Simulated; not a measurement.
# Hg: single points about a listed cell

A set of self-consistent runs on Hg under further strains and shifts, swapped elements, to map its energy surface near the listed cell.

Computed with an electronic-structure code (DFT PBE, scalar-relativistic, plane waves, PAW, unless a step's input says otherwise).

**1. The system as given**

Symmetry: I-42d, No. 122, tetragonal system. Conventional cell: a = 6.454 Å, b = 6.454 Å, c = 6.689 Å, α = 90.00°, β = 90.00°, γ = 90.00°. Around Hg (site symmetry 2) lie 6 Hg at 3.39 to 3.40 Å.

Coordinates:

```cif
data_structure
_symmetry_space_group_name_H-M 'I-42d'
_symmetry_Int_Tables_number 122
_cell_length_a 6.4543
_cell_length_b 6.4543
_cell_length_c 6.6894
_cell_angle_alpha 90.000
_cell_angle_beta 90.000
_cell_angle_gamma 90.000
_cell_volume 278.67
loop_
_atom_site_label
_atom_site_type_symbol
_atom_site_symmetry_multiplicity
_atom_site_Wyckoff_symbol
_atom_site_fract_x
_atom_site_fract_y
_atom_site_fract_z
_atom_site_occupancy
Hg1 Hg 8 d 0.20427 0.75000 0.62500 1
```

The structure comes from the Materials Project (structure only).

**2. A distortion of lower symmetry**

The change: strain xx, yy, zz, yz, xz, xy = -2.8, -2.8, -5.7, -0.7, -0.7, +2.0 %; atoms moved by 0.06 Å root mean square, at most 0.07 Å.

Input file input.yaml:

```yaml
crystal:
  lattice:
    - [-3.0968265419, 3.0493318445, 3.1545509756]
    - [3.0493318445, -3.0968265419, 3.1545509756]
    - [3.2259122619, 3.2259122619, -3.2003764062]
  atoms:
    - { symbol: Hg, position: [0.869649633, 0.3352022851, 0.9568743146] }
    - { symbol: Hg, position: [0.367630856, 0.927517226, 0.0431256854] }
    - { symbol: Hg, position: [0.677517226, 0.617630856, 0.5431256854] }
    - { symbol: Hg, position: [0.0852022851, 0.119649633, 0.4568743146] }
basis:
  ecutwfc: 420
kpoints:
  mp_grid: { grid: [8, 8, 8] }
hamiltonian:
  xc: pbe
scf:
  occupations: { method: gaussian, width: 0.1 }
output:
  forces: true
  stress: true
  eigenvalues: true
```

Run with:

```sh
dft run input.yaml --threads 1 --pin off --max-ram 1331MiB --backend cpu --events-out ev --progress --plain --runs-dir out
```

Standard output, shortened:

```text
Warning: RAYON_NUM_THREADS=1 ignored (pool sized by the plan → 1); use --threads N
[...]
Pseudopotentials: kind: paw
Pseudopotential: Hg, paw, valence charge 20, recommended cutoff 420 eV (normal), Hg.paw
Functional definition: PBE
[...]
Crystal: 4 atoms, lattice volume = 124.156 Å³
Basis set: ecut = 420 eV, 2427 PW (Γ), exchange–correlation on 72×72×80 points (8 copies of the dense FFT grid, shifted against one another)
Bands: 48, of which v1, the nominal top of the filled ones, is band 40 counted from 1 (39 counted from 0)
Symmetry: 2 space group operations
Space group: Cc (ITA 9), of the structure as read, at distance tolerance 5.0e-5 Å
k-points: 150 of 512 (time reversal used)
[...]
SCF iter   1: F=—  HF=-55253.677827 eV  |F-HF|=—  |Δ(HF+E_count)|=         —  Δρ=1.88e-3  dr2=5.43e-3  ethr=1.77e-3  ⟨swp⟩=6.7  Hψ=25446  notcnv=0  defer=43
[...]
SCF iter   7: F=-55253.680357 eV  HF=-55253.680356 eV  |F-HF|=2.25e-8  |Δ(HF+E_count)|=   2.60e-7  Δρ=6.24e-6  dr2=5.03e-8  ethr=1.25e-10  ⟨swp⟩=9.4  Hψ=30378  notcnv=0
[...]
SCF converged after 7 iterations
Free energy (F): -55253.680357 eV
[...]
E sigma→0 (E₀):  -55253.678475 eV
Entropy (-TS):   -0.003763 eV (-0.941 meV/atom)
Fermi energy:    9.904356 eV
[...]
--- Forces (eV/Å), atoms counted from 1 ---
  atom   1  Hg    -0.01961892     0.05331787    -0.02907258
  atom   2  Hg    -0.07546383     0.04176601     0.02907370
  atom   3  Hg     0.04176601    -0.07546383     0.02907370
  atom   4  Hg     0.05331787    -0.01961892    -0.02907258
[...]
--- Stress (GPa, compression-positive) ---
        0.249718       0.038937       0.033375
        0.038937       0.249718       0.033375
        0.033375       0.033375       1.206310
  P = ⅓ Tr σ = 0.5686 GPa (5.686 kbar)
--- Band table (eV; the first three rows and the last of 150) ---
[...]
```

Run time: 87 s. Hardware: 1 thread of an x86-64 CPU, shared host; peak memory 0.78 GiB.

**3. One element swapped, cell strained: Hg → Mg, first probe**

The change: Mg takes all sites of Hg, and lengths are scaled by 1.041 as a first guess of the size; strain xx, yy, zz, yz, xz, xy = -2.5, -2.5, -2.5, +0.0, +0.0, +0.0 %.

Input file input.yaml:

```yaml
crystal:
  lattice:
    - [-3.2754857488, 3.2754857488, 3.3948007131]
    - [3.2754857488, -3.2754857488, 3.3948007131]
    - [3.2754857488, 3.2754857488, -3.3948007131]
  atoms:
    - { symbol: Mg, position: [0.875, 0.329267, 0.954267] }
    - { symbol: Mg, position: [0.375, 0.920733, 0.045733] }
    - { symbol: Mg, position: [0.670733, 0.625, 0.545733] }
    - { symbol: Mg, position: [0.079267, 0.125, 0.454267] }
basis:
  ecutwfc: 420
kpoints:
  mp_grid: { grid: [4, 4, 4] }
hamiltonian:
  xc: pbe
scf:
  occupations: { method: gaussian, width: 0.1 }
output:
  forces: true
  stress: true
  eigenvalues: true
```

Run with:

```sh
dft run input.yaml --threads 1 --pin off --max-ram 1331MiB --backend cpu --events-out ev --progress --plain --runs-dir out
```

Standard output, shortened:

```text
Warning: RAYON_NUM_THREADS=1 ignored (pool sized by the plan → 1); use --threads N
[...]
[... 1 set-up line as earlier in the session ...]
Pseudopotential: Mg, paw, valence charge 10, recommended cutoff 420 eV (normal), Mg.paw
[... 1 set-up line as earlier in the session ...]
[...]
Crystal: 4 atoms, lattice volume = 145.689 Å³
Basis set: ecut = 420 eV, 2867 PW (Γ), exchange–correlation on 80×80×80 points (8 copies of the dense FFT grid, shifted against one another)
Bands: 24, of which v1, the nominal top of the filled ones, is band 20 counted from 1 (19 counted from 0)
Symmetry: 8 space group operations
Space group: I-42d (ITA 122), of the structure as read, at distance tolerance 5.3e-5 Å
k-points: 13 of 64 (time reversal used)
[...]
SCF iter   1: F=—  HF=-7693.553716 eV  |F-HF|=—  |Δ(HF+E_count)|=         —  Δρ=1.11e-3  dr2=3.28e-3  ethr=1.77e-3  ⟨swp⟩=6.0  Hψ=1500  notcnv=0
[...]
SCF iter   6: F=-7693.553132 eV  HF=-7693.553132 eV  |F-HF|=2.31e-9  |Δ(HF+E_count)|=   1.08e-7  Δρ=3.24e-6  dr2=2.79e-8  ethr=2.50e-10  ⟨swp⟩=4.9  Hψ=1002  notcnv=0
[...]
SCF converged after 6 iterations
Free energy (F): -7693.553132 eV
[...]
E sigma→0 (E₀):  -7693.544599 eV
Entropy (-TS):   -0.017065 eV (-4.266 meV/atom)
Fermi energy:    2.514806 eV
[...]
--- Forces (eV/Å), atoms counted from 1 ---
  atom   1  Mg     0.03637998     0.00000000     0.00000000
  atom   2  Mg    -0.03637998     0.00000000     0.00000000
  atom   3  Mg    -0.00000000    -0.03637998    -0.00000000
  atom   4  Mg    -0.00000000     0.03637998     0.00000000
[...]
--- Stress (GPa, compression-positive) ---
       -4.998663       0.000000       0.000000
        0.000000      -4.998663       0.000000
        0.000000       0.000000      -5.201696
  P = ⅓ Tr σ = -5.0663 GPa (-50.663 kbar)
--- Band table (eV; the first three rows and the last of 13) ---
[... band rows left out ...]
[...]
```

Wall time 4.6 s (1 thread of an x86-64 CPU, shared host); peak memory 0.34 GiB.

**4. One element swapped, cell strained: Hg → Mg**

Edit input.yaml of step 3 so:

```diff
@@ -13,3 +13,3 @@
 kpoints:
-  mp_grid: { grid: [4, 4, 4] }
+  mp_grid: { grid: [10, 10, 10] }
 hamiltonian:
```

Run with:

```sh
dft run input.yaml --threads 1 --pin off --max-ram 1331MiB --backend cpu --events-out ev --progress --plain --runs-dir out
```

Standard output, shortened:

```text
Warning: RAYON_NUM_THREADS=1 ignored (pool sized by the plan → 1); use --threads N
[...]
[... 3 set-up lines as earlier in the session ...]
[...]
Crystal: 4 atoms, lattice volume = 145.689 Å³
Basis set: ecut = 420 eV, 2867 PW (Γ), exchange–correlation on 80×80×80 points (8 copies of the dense FFT grid, shifted against one another)
Bands: 24, of which v1, the nominal top of the filled ones, is band 20 counted from 1 (19 counted from 0)
[... 2 set-up lines as earlier in the session ...]
k-points: 102 of 1000 (time reversal used)
[...]
SCF iter   1: F=—  HF=-7693.619667 eV  |F-HF|=—  |Δ(HF+E_count)|=         —  Δρ=7.39e-4  dr2=1.14e-3  ethr=1.77e-3  ⟨swp⟩=6.0  Hψ=11714  notcnv=0
[...]
SCF iter   6: F=-7693.619540 eV  HF=-7693.619540 eV  |F-HF|=8.96e-10  |Δ(HF+E_count)|=   6.94e-8  Δρ=1.56e-6  dr2=7.42e-9  ethr=1.83e-10  ⟨swp⟩=2.1  Hψ=7858  notcnv=0
[...]
SCF converged after 6 iterations
Free energy (F): -7693.619540 eV
[...]
E sigma→0 (E₀):  -7693.613643 eV
Entropy (-TS):   -0.011792 eV (-2.948 meV/atom)
Fermi energy:    2.487751 eV
[...]
--- Forces (eV/Å), atoms counted from 1 ---
  atom   1  Mg     0.02238869     0.00000000     0.00000000
  atom   2  Mg    -0.02238869    -0.00000000     0.00000000
  atom   3  Mg    -0.00000000    -0.02238869     0.00000000
  atom   4  Mg    -0.00000000     0.02238869     0.00000000
[...]
--- Stress (GPa, compression-positive) ---
       -5.328756       0.000000      -0.000000
       -0.000000      -5.328756       0.000000
        0.000000      -0.000000      -5.191429
  P = ⅓ Tr σ = -5.2830 GPa (-52.830 kbar)
--- Band table (eV; the first three rows and the last of 102) ---
[... band rows left out ...]
[...]
```

Run time: 32 s. Hardware: 1 thread of an x86-64 CPU, shared host; peak memory 0.54 GiB.

**5. A change within a subgroup**

Against the listed cell: strain xx, yy, zz, yz, xz, xy = +2.4, +3.5, +6.0, +0.0, +0.0, +0.2 %; atoms moved by 0.10 Å root mean square, at most 0.13 Å.

Input file input.yaml:

```yaml
crystal:
  lattice:
    - [-3.2997859889, 3.3349295762, 3.5440409412]
    - [3.2997859889, -3.3349295762, 3.5440409412]
    - [3.3104355608, 3.3455791481, -3.5440409412]
  atoms:
    - { symbol: Hg, position: [0.863136627, 0.339182922, 0.9401102754] }
    - { symbol: Hg, position: [0.3990726466, 0.9230263516, 0.0598897246] }
    - { symbol: Hg, position: [0.6582634059, 0.614188766, 0.5346614456] }
    - { symbol: Hg, position: [0.0795273205, 0.1236019604, 0.4653385544] }
basis:
  ecutwfc: 420
kpoints:
  mp_grid: { grid: [8, 8, 8] }
hamiltonian:
  xc: pbe
scf:
  occupations: { method: gaussian, width: 0.1 }
output:
  forces: true
  stress: true
  eigenvalues: true
```

Run with:

```sh
dft run input.yaml --threads 1 --pin off --max-ram 1331MiB --backend cpu --events-out ev --progress --plain --runs-dir out
```

Standard output, shortened:

```text
Warning: RAYON_NUM_THREADS=1 ignored (pool sized by the plan → 1); use --threads N
[...]
[... 3 set-up lines as earlier in the session ...]
[...]
Crystal: 4 atoms, lattice volume = 156.503 Å³
Basis set: ecut = 420 eV, 3045 PW (Γ), exchange–correlation on 80×80×80 points (8 copies of the dense FFT grid, shifted against one another)
Bands: 48, of which v1, the nominal top of the filled ones, is band 40 counted from 1 (39 counted from 0)
[... 1 set-up line as earlier in the session ...]
Space group: C2 (ITA 5), of the structure as read, at distance tolerance 5.4e-5 Å
k-points: 150 of 512 (time reversal used)
[...]
SCF iter   1: F=—  HF=-55253.687489 eV  |F-HF|=—  |Δ(HF+E_count)|=         —  Δρ=1.52e-3  dr2=5.69e-3  ethr=1.77e-3  ⟨swp⟩=7.3  Hψ=26154  notcnv=0  defer=11
[...]
SCF iter   7: F=-55253.690619 eV  HF=-55253.690619 eV  |F-HF|=1.08e-8  |Δ(HF+E_count)|=   9.43e-8  Δρ=2.05e-6  dr2=7.50e-9  ethr=1.25e-10  ⟨swp⟩=8.1  Hψ=26843  notcnv=0
[...]
SCF converged after 7 iterations
Free energy (F): -55253.690619 eV
[...]
E sigma→0 (E₀):  -55253.690619 eV
Entropy (-TS):   -0.000000 eV (-0.000 meV/atom)
Fermi energy:    6.835268 eV
[...]
--- Forces (eV/Å), atoms counted from 1 ---
  atom   1  Hg    -0.00441400     0.01424129    -0.02711075
  atom   2  Hg     0.00441400    -0.01424129    -0.02711075
  atom   3  Hg     0.01833508     0.00334461     0.02711055
  atom   4  Hg    -0.01833508    -0.00334461     0.02711055
[...]
--- Stress (GPa, compression-positive) ---
       -0.431574      -0.023388       0.000000
       -0.023388      -0.444157      -0.000000
        0.000000      -0.000000      -0.342027
  P = ⅓ Tr σ = -0.4059 GPa (-4.059 kbar)
--- Band table (eV; the first three rows and the last of 150) ---
[...]
```

Wall time 2 min (1 thread of an x86-64 CPU, shared host); peak memory 0.9 GiB.

**6. Summary of results**

```
step                                         case  energy (meV/atom)  pressure (GPa)  largest force (eV/Å)  gap on the mesh (eV)
   2               a distortion of lower symmetry               +0.0             0.6                  0.09                  0.00
   4  one element swapped, cell strained: Hg → Mg                n/a            -5.3                  0.02                  0.00
   5                   a change within a subgroup               -3.0            -0.4                  0.03                  0.57
```

Energies are counted from step 2, with the smearing taken to zero. Other atoms or functionals have another zero of energy (n/a). A gap of 0.00 means none on the mesh at this level.

**Reading.** Among the distorted cells of the listed formula and level the largest force, 0.09 eV/Å, comes in step 2, shared by 2 atoms. Among the distorted cells of the listed formula and level the gap runs from none (metal) to 0.57 eV. These runs have no spin-orbit coupling; with Hg it would split and shift bands.

The gaps are Kohn-Sham values of a semilocal functional, not quasiparticle or optical gaps. Such gaps usually fall short of the measured ones; spin-orbit coupling, left out here, narrows gaps with Hg, so the two errors partly cancel.
